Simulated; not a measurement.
# SiC: C vacancy, part 3 of 4

A defect calculation: C vacancy in SiC, supercell of 56 sites, in the charges +1, 0, -1.

DFT PBE, scalar-relativistic, plane waves, PAW. Earlier steps stand in the parts before.

## 11. The output, continued: C vacancy (site b) with B on the nearest Si site, charge +1, atoms relaxed at the host's cell

Output, continued:

```text
  atom  43  C     -0.00110537    -0.00050973    -0.00107252
  atom  44  C     -0.00020926     0.00077582    -0.00228654
  atom  45  C      0.00091034     0.00091966     0.00024984
  atom  46  C      0.00052198     0.00077656    -0.00153836
  atom  47  C     -0.00006797    -0.00019067    -0.00044192
  atom  48  C     -0.00125629    -0.00094683    -0.00073220
  atom  49  C      0.00112137     0.00214070     0.00205405
  atom  50  C      0.00010241    -0.00084979     0.00163879
  atom  51  C     -0.00060261     0.00136515     0.00074116
  atom  52  C      0.00056972     0.00130362     0.00046857
  atom  53  C     -0.00088464    -0.00064401     0.00234352
  atom  54  C     -0.00039480    -0.00054707    -0.00004579
  atom  55  C      0.00175107    -0.00212903     0.00203552
  max |Σ_I F_I| component: 2.47e-5 eV/Å
--- Charged-cell corrections in eV (Makov–Payne, q = +1.000 e, ε = [10.343, 10.343, 11.025]) ---
  F (periodic)     = -24116.224220  (uncorrected; the corrections below are reported, never added to it)
  E_corr1          = +0.227499  (monopole, q²α_M/2ε̄L, of the cell on which ε is isotropic)
  F Makov-Payne    = -24115.996721  (F + E_corr1; no measured alignment; for a localised charge, not one spread in a band: unchecked)
  no potential alignment in this run, which stands beside a crystal: run the host's input off dft write-host-input, and read the two finished runs by dft place-levels (neither reads a slab, a wire or a sheet, whose cell leaves a vacuum)
--- Band table (eV; the first three rows and the last of 8) ---
[... 4 lines left out ...]
--- Relaxed structure (6 steps of the walk, 6 accepted, 0 SCFs on fresh bases) ---
  F+E_penalty+E_count = -24116.22422044 eV   max|allowed force component| = 6.045e-3 eV/Å
  atoms:
    - { symbol: Si, position: [0.5192778765659226, 0.6205977434433555, 0.05695920352010383] }
    - { symbol: Si, position: [0.09271468128456764, 0.47712251603415934, 0.0607435344047418] }
    - { symbol: Si, position: [0.6673944956689575, 0.33827475705329746, 0.06595425132111853] }
    - { symbol: Si, position: [0.23672858593038582, 0.18977232159945392, 0.061139390482074486] }
    - { symbol: Si, position: [0.8089088622947388, 0.04903040021311361, 0.06095436397329934] }
    - { symbol: Si, position: [0.3779914997796775, 0.9068800396322674, 0.06053107119236223] }
    - { symbol: Si, position: [0.9474294192335755, 0.758952723191706, 0.0660261870020155] }
    - { symbol: Si, position: [0.33399488963823426, 0.6666513576316315, 0.561887867672171] }
    - { symbol: Si, position: [0.9064647845394411, 0.5236816824765936, 0.561278080164308] }
    - { symbol: Si, position: [0.482544442152426, 0.38287143338029106, 0.557379463837057] }
    - { symbol: Si, position: [0.049377596104069776, 0.23748576862776735, 0.5617560403327523] }
    - { symbol: Si, position: [0.6206294901108247, 0.09462702579111704, 0.560960336570328] }
    - { symbol: Si, position: [0.19220049465754369, 0.9527764395019251, 0.5625358663036797] }
    - { symbol: Si, position: [0.7645132698395851, 0.8062445598870344, 0.5571844457619225] }
    - { symbol: Si, position: [0.5660843168166448, 0.8602346256255523, 0.3106154589786497] }
    - { symbol: Si, position: [0.14027029527332702, 0.7148470978094296, 0.3134111846571695] }
    - { symbol: B, position: [0.7592522810016801, 0.5612302471932245, 0.3277574281415231] }
    - { symbol: Si, position: [0.27762697968902106, 0.42541197254324264, 0.3114548900198529] }
    - { symbol: Si, position: [0.8562551442655918, 0.2863750386991474, 0.3134188665371116] }
    - { symbol: Si, position: [0.4337601725051379, 0.15121904249631138, 0.31363755748730265] }
    - { symbol: Si, position: [-0.004441650341062975, 0.9943040878481306, 0.3137218649446244] }
    - { symbol: Si, position: [0.5711428419229546, 0.8561771681341697, 0.8097253720143999] }
    - { symbol: Si, position: [0.1419076570818321, 0.7151144725941976, 0.8119014542753511] }
    - { symbol: Si, position: [0.7128510773161683, 0.5722271795847798, 0.8114076129476857] }
    - { symbol: Si, position: [0.28693526802489344, 0.42942670786803927, 0.8099822797545816] }
    - { symbol: Si, position: [0.8567168618579826, 0.28613542547521675, 0.8115750949235495] }
    - { symbol: Si, position: [0.42999135584471526, 0.14468074766375252, 0.8112154100018584] }
    - { symbol: Si, position: [-0.00039814325951020857, 0.9989363530987089, 0.8116762977316014] }
    - { symbol: C, position: [0.09473311531868783, 0.47774151031804557, 0.24884447030918683] }
    - { symbol: C, position: [0.6739795282861935, 0.3534491138974143, 0.256393641881442] }
    - { symbol: C, position: [0.23826689248604735, 0.1912817789512162, 0.24916017450007305] }
    - { symbol: C, position: [0.8058806026459056, 0.0444622100249783, 0.24903169971244526] }
    - { symbol: C, position: [0.37815434857735825, 0.908013745915012, 0.24855032125861543] }
    - { symbol: C, position: [0.9346292050165486, 0.7462812711412208, 0.25630156710600593] }
    - { symbol: C, position: [0.33258863086174684, 0.6666966288527845, 0.7496782523265311] }
    - { symbol: C, position: [0.9033486821343119, 0.5243411641622248, 0.7499526309402009] }
    - { symbol: C, position: [0.4778269577028617, 0.38270387251618326, 0.7471256613689207] }
    - { symbol: C, position: [0.048390042263073973, 0.2385529577889144, 0.7503725565072316] }
    - { symbol: C, position: [0.6192924773703284, 0.09450136103643725, 0.749234446258681] }
    - { symbol: C, position: [0.19138971058118265, 0.9534851433347531, 0.7504362007413883] }
    - { symbol: C, position: [0.7615365148047276, 0.8085146808344978, 0.7471785868545362] }
    - { symbol: C, position: [0.29061774746970126, 0.4311764078952801, 0.4968715718425256] }
    - { symbol: C, position: [0.8595021586994327, 0.2850534915756061, 0.49969799126602915] }
    - { symbol: C, position: [0.4300799243560292, 0.1421284975823255, 0.499364234562664] }
    - { symbol: C, position: [0.002308991743716097, 0.0008084735271212338, 0.4994126904086242] }
    - { symbol: C, position: [0.5716551864322511, 0.8529619155943834, 0.4963136901859473] }
    - { symbol: C, position: [0.14460522211618076, 0.7144672894052063, 0.49988702780967004] }
    - { symbol: C, position: [0.7190170263602108, 0.5707057675925832, 0.48479347840008835] }
    - { symbol: C, position: [0.28331381336541317, 0.4284631676861188, 1.0000243716338506] }
    - { symbol: C, position: [0.8549971341783618, 0.28695591917580526, 0.9997803480537097] }
    - { symbol: C, position: [0.4298451852060918, 0.1462788242942513, 1.0001633103738887] }
    - { symbol: C, position: [-0.0020366357019547575, -0.0014191315527612965, 1.0007876797865387] }
    - { symbol: C, position: [0.5693960248921788, 0.8586867827288713, 0.9997693614223221] }
    - { symbol: C, position: [0.13983725810968606, 0.7148745458082832, 0.9998767490296913] }
    - { symbol: C, position: [0.7103621334244016, 0.5728834579156268, 1.0019393546059945] }
```

Run time: 16 s. Hardware: 8 threads of AMD EPYC 9R45 (Zen 5), shared host; peak memory 4 GiB.

The steps of the relaxation:

```
step  energy from step 1 (eV/cell)  largest force component (eV/Å)
   1                        0.0000                          1.2322
   2                       -0.2295                          0.5154
   3                       -0.2842                          0.1560
   4                       -0.2870                          0.2186
   5                       -0.2913                          0.0254
   6                       -0.2914                          0.0060
```

Step 1 is the start.

The largest move, 0.14 Å, is shared by several atoms, Si15 among them.

For the maps the cell is shifted so that the defect's site lies at its middle.

Density in a lattice plane of the grid's cell (edges 8.19 and 8.19 Å, at 0.503 of the third edge), which holds C.

Ten even steps from '0' (0.05 e/Å³) to '9' (1.79 e/Å³):
```
123322111221000014899521
111100012442100137997421
110000026874211246753211
210000269984211233211112
210001489853211211000133
421113465322111100001366
531112221111110000013798
421111100000100000026997
211111000000000000136753
112321000000000000233211
135531100000000001211000
379852111100000012210001
699842111000000134210002
787431111000001577411124
432211221000015898421124
110113331000137986321122
000135752111246542211110
000269973211222111112110
002599953111110001233210
113676421111100001466421
```
Columns run along the first of these edges and rows up along the second, over one cell in 24 and 20 even steps from the bottom left corner. Atoms in the plane (fractional): C at (0.07, 0.36), C at (0.65, 0.23), C at (0.21, 0.07), C at (0.78, 0.92), C at (0.35, 0.79), C at (0.91, 0.62).

ELF in the same plane.

Values, 12 rows by 12 columns:
```
0.34 0.76 0.48 0.26 0.70 0.86 0.48 0.13 0.68 0.22 0.64 0.81
0.48 0.23 0.04 0.47 0.63 0.58 0.70 0.46 0.88 0.69 0.76 0.37
0.75 0.32 0.31 0.81 0.25 0.85 0.60 0.48 0.69 0.27 0.30 0.84
0.73 0.62 0.64 0.84 0.63 0.65 0.63 0.68 0.19 0.10 0.68 0.39
0.85 0.30 0.36 0.24 0.11 0.56 0.85 0.56 0.07 0.57 0.73 0.43
0.36 0.81 0.72 0.21 0.28 0.77 0.77 0.19 0.22 0.70 0.73 0.49
0.69 0.67 0.71 0.63 0.73 0.81 0.36 0.11 0.47 0.48 0.16 0.07
0.69 0.27 0.88 0.41 0.63 0.41 0.06 0.56 0.84 0.69 0.22 0.44
0.80 0.70 0.44 0.66 0.66 0.11 0.26 0.69 0.15 0.79 0.46 0.82
0.24 0.15 0.73 0.83 0.64 0.27 0.74 0.74 0.71 0.79 0.20 0.47
0.06 0.46 0.55 0.27 0.85 0.34 0.77 0.58 0.40 0.50 0.80 0.42
0.30 0.84 0.67 0.80 0.58 0.32 0.34 0.06 0.25 0.81 0.72 0.65
```
Columns run along the first of these edges and rows up along the second, over one cell in 12 and 12 even steps from the bottom left corner. Atoms in the plane (fractional): C at (0.07, 0.36), C at (0.65, 0.23), C at (0.21, 0.07), C at (0.78, 0.92), C at (0.35, 0.79), C at (0.91, 0.62).

Both are smooth fields of the valence electrons: close to the nuclei they are not physical.

The highest ELF values outside the cores: 0.94 on the B–C line, 0.8 Å from B; 0.94 on the C–Si line, 0.9 Å from C.

## 12. Charge state -1

The start is the relaxed geometry of the nearest charge, nudged a little.

Contents of input.yaml:

```yaml
crystal:
  lattice:
    - [6.1882403624, -5.3591733587, 0.0]
    - [-7.7353004531, -2.6795866792, 0.0]
    - [0.0, 0.0, -10.1293391991]
  atoms:
    - { symbol: Si, position: [0.5221717549, 0.6222644888, 0.0550156386] }
    - { symbol: Si, position: [0.0941565413, 0.476445691, 0.0609718313] }
    - { symbol: Si, position: [0.6682419349, 0.3390837466, 0.0655336612] }
    - { symbol: Si, position: [0.2375229844, 0.1920095471, 0.0623162553] }
    - { symbol: Si, position: [0.806814586, 0.046414415, 0.0619902656] }
    - { symbol: Si, position: [0.3793281321, 0.9064465738, 0.0607851138] }
    - { symbol: Si, position: [0.9470619709, 0.7578642241, 0.0656157903] }
    - { symbol: Si, position: [0.3340761451, 0.6667229782, 0.5631927948] }
    - { symbol: Si, position: [0.9066097078, 0.5234254441, 0.5604023621] }
    - { symbol: Si, position: [0.481148387, 0.3827565823, 0.5577046644] }
    - { symbol: Si, position: [0.0488984561, 0.2373026406, 0.5619879688] }
    - { symbol: Si, position: [0.6205192525, 0.095179466, 0.5613851197] }
    - { symbol: Si, position: [0.191910548, 0.9529537612, 0.5621887358] }
    - { symbol: Si, position: [0.7638860534, 0.8070048888, 0.5575867324] }
    - { symbol: Si, position: [0.558179597, 0.8404835287, 0.310629013] }
    - { symbol: Si, position: [0.1398391954, 0.7141438296, 0.3123596956] }
    - { symbol: B, position: [0.7600852818, 0.5641976707, 0.3263559618] }
    - { symbol: Si, position: [0.2900718942, 0.4437819557, 0.31499819] }
    - { symbol: Si, position: [0.8553846763, 0.2833598029, 0.3125531365] }
    - { symbol: Si, position: [0.4333143939, 0.1516048485, 0.3128861191] }
    - { symbol: Si, position: [-0.0037637403, 0.9970681387, 0.3130852684] }
    - { symbol: Si, position: [0.571126556, 0.8569545324, 0.8098314318] }
    - { symbol: Si, position: [0.1418643756, 0.7148395607, 0.8121629089] }
    - { symbol: Si, position: [0.7139097433, 0.5717787448, 0.8107523684] }
    - { symbol: Si, position: [0.2857333209, 0.428652069, 0.8099001136] }
    - { symbol: Si, position: [0.8564535315, 0.285735561, 0.8120412365] }
    - { symbol: Si, position: [0.430077362, 0.1451318058, 0.8117659473] }
    - { symbol: Si, position: [-0.0007837908, 0.9988363788, 0.8123881691] }
    - { symbol: C, position: [0.0942286478, 0.4767506675, 0.2488987175] }
    - { symbol: C, position: [0.6743432779, 0.3537835779, 0.2561754036] }
    - { symbol: C, position: [0.2414169059, 0.1985183215, 0.250296792] }
    - { symbol: C, position: [0.7999209522, 0.0377391633, 0.2500180244] }
    - { symbol: C, position: [0.3776113609, 0.9077854553, 0.2487280834] }
    - { symbol: C, position: [0.9343961664, 0.7470939375, 0.2560923399] }
    - { symbol: C, position: [0.3321186861, 0.6668465275, 0.7502856431] }
    - { symbol: C, position: [0.9042982395, 0.523947065, 0.7485615706] }
    - { symbol: C, position: [0.4777824493, 0.3826828239, 0.746990812] }
    - { symbol: C, position: [0.0466245335, 0.2370707426, 0.7500894907] }
    - { symbol: C, position: [0.6191640794, 0.0959211715, 0.7491417708] }
    - { symbol: C, position: [0.1912380393, 0.9535201105, 0.750504816] }
    - { symbol: C, position: [0.7617304179, 0.8083495778, 0.747215076] }
    - { symbol: C, position: [0.2880281053, 0.4297225182, 0.500345272] }
    - { symbol: C, position: [0.8590813681, 0.284846669, 0.4990316969] }
    - { symbol: C, position: [0.429750534, 0.1425007484, 0.4991577995] }
    - { symbol: C, position: [0.0018676037, 0.0006846871, 0.4992020236] }
    - { symbol: C, position: [0.5717697813, 0.8556144122, 0.5002231529] }
    - { symbol: C, position: [0.1446488094, 0.7146791675, 0.4994675437] }
    - { symbol: C, position: [0.7186723683, 0.5709098914, 0.4848425156] }
    - { symbol: C, position: [0.2823380839, 0.4272014236, 0.9968711171] }
    - { symbol: C, position: [0.8553407428, 0.2861596116, 1.000383295] }
    - { symbol: C, position: [0.4296770095, 0.1463009727, 1.0005504845] }
    - { symbol: C, position: [-0.0017376722, -0.0016739206, 1.0016240072] }
    - { symbol: C, position: [0.5696852388, 0.8592921012, 0.9970441387] }
    - { symbol: C, position: [0.140490391, 0.7146145842, 0.9999150402] }
    - { symbol: C, position: [0.7133177533, 0.5720348999, 0.9976898231] }
  host:
    lattice:
      - [3.0941201812, 0.0, 0.0]
      - [-1.5470600906, 2.6795866793, 0.0]
      - [0.0, 0.0, 10.1293391991]
    atoms:
      - { symbol: Si, position: [0.6666666667, 0.3333333333, 0.9378441878] }
      - { symbol: Si, position: [0.3333333333, 0.6666666667, 0.4378441878] }
      - { symbol: Si, position: [0.0, 0.0, 0.6878995564] }
      - { symbol: Si, position: [0.0, 0.0, 0.1878995564] }
      - { symbol: C, position: [0.6666666667, 0.3333333333, 0.7498074457] }
      - { symbol: C, position: [0.3333333333, 0.6666666667, 0.2498074457] }
      - { symbol: C, position: [0.0, 0.0, 0.50044781] }
      - { symbol: C, position: [0.0, 0.0, 0.00044781] }
total_charge: -1
basis:
  ecutwfc: 420
  xc_grid: 2
kpoints:
  mp_grid: { grid: [2, 2, 2], shift: [0.0, 0.0, 0.0] }
hamiltonian:
  xc: pbe
scf:
  occupations: { method: gaussian, width: 0.01 }
output:
  forces: true
  stress: false
  eigenvalues: true
  charged_corrections:
    defect_position: [0.52380952, 0.61904762, 0.25019255]
    epsilon: [[10.3429, 0.0, 0.0], [0.0, 10.3429, 0.0], [0.0, 0.0, 11.0254]]
  write_density: true
  write_potential: true
  elf: true
  volumetric_format: npy
relax:
  adjacent_minimum: "off"
  f_tol: 0.025
  max_steps: 60
```

Command:

```sh
> dft run input.yaml --threads 8 --pin off --max-ram 22528MiB --backend cpu --events-out ev --progress --plain --runs-dir out
```

What it wrote, cut to the lines that bear on the results:

```text
Warning: RAYON_NUM_THREADS=8 ignored (pool sized by the plan → 8); use --threads N
[...]
[... 5 set-up lines as earlier in the session ...]
[...]
Crystal: 55 atoms, lattice volume = 587.874 Å³
[...]
Fermi energy:    10.938841 eV
[...]
--- Forces (eV/Å), atoms counted from 1 ---
  atom   1  Si    -0.00549100    -0.01111013     0.00901706
  atom   2  Si     0.00045259     0.00024136    -0.00161290
  atom   3  Si     0.00168369    -0.00109278     0.00108645
  atom   4  Si     0.00032730     0.00151228     0.00186992
  atom   5  Si    -0.00031886     0.00077408    -0.00119708
  atom   6  Si     0.00133101    -0.00080898     0.00141893
  atom   7  Si    -0.00049846    -0.00023614    -0.00191489
  atom   8  Si     0.00029665    -0.00056252    -0.00268661
[...]
```

(Part 3 of 4 ends here.)
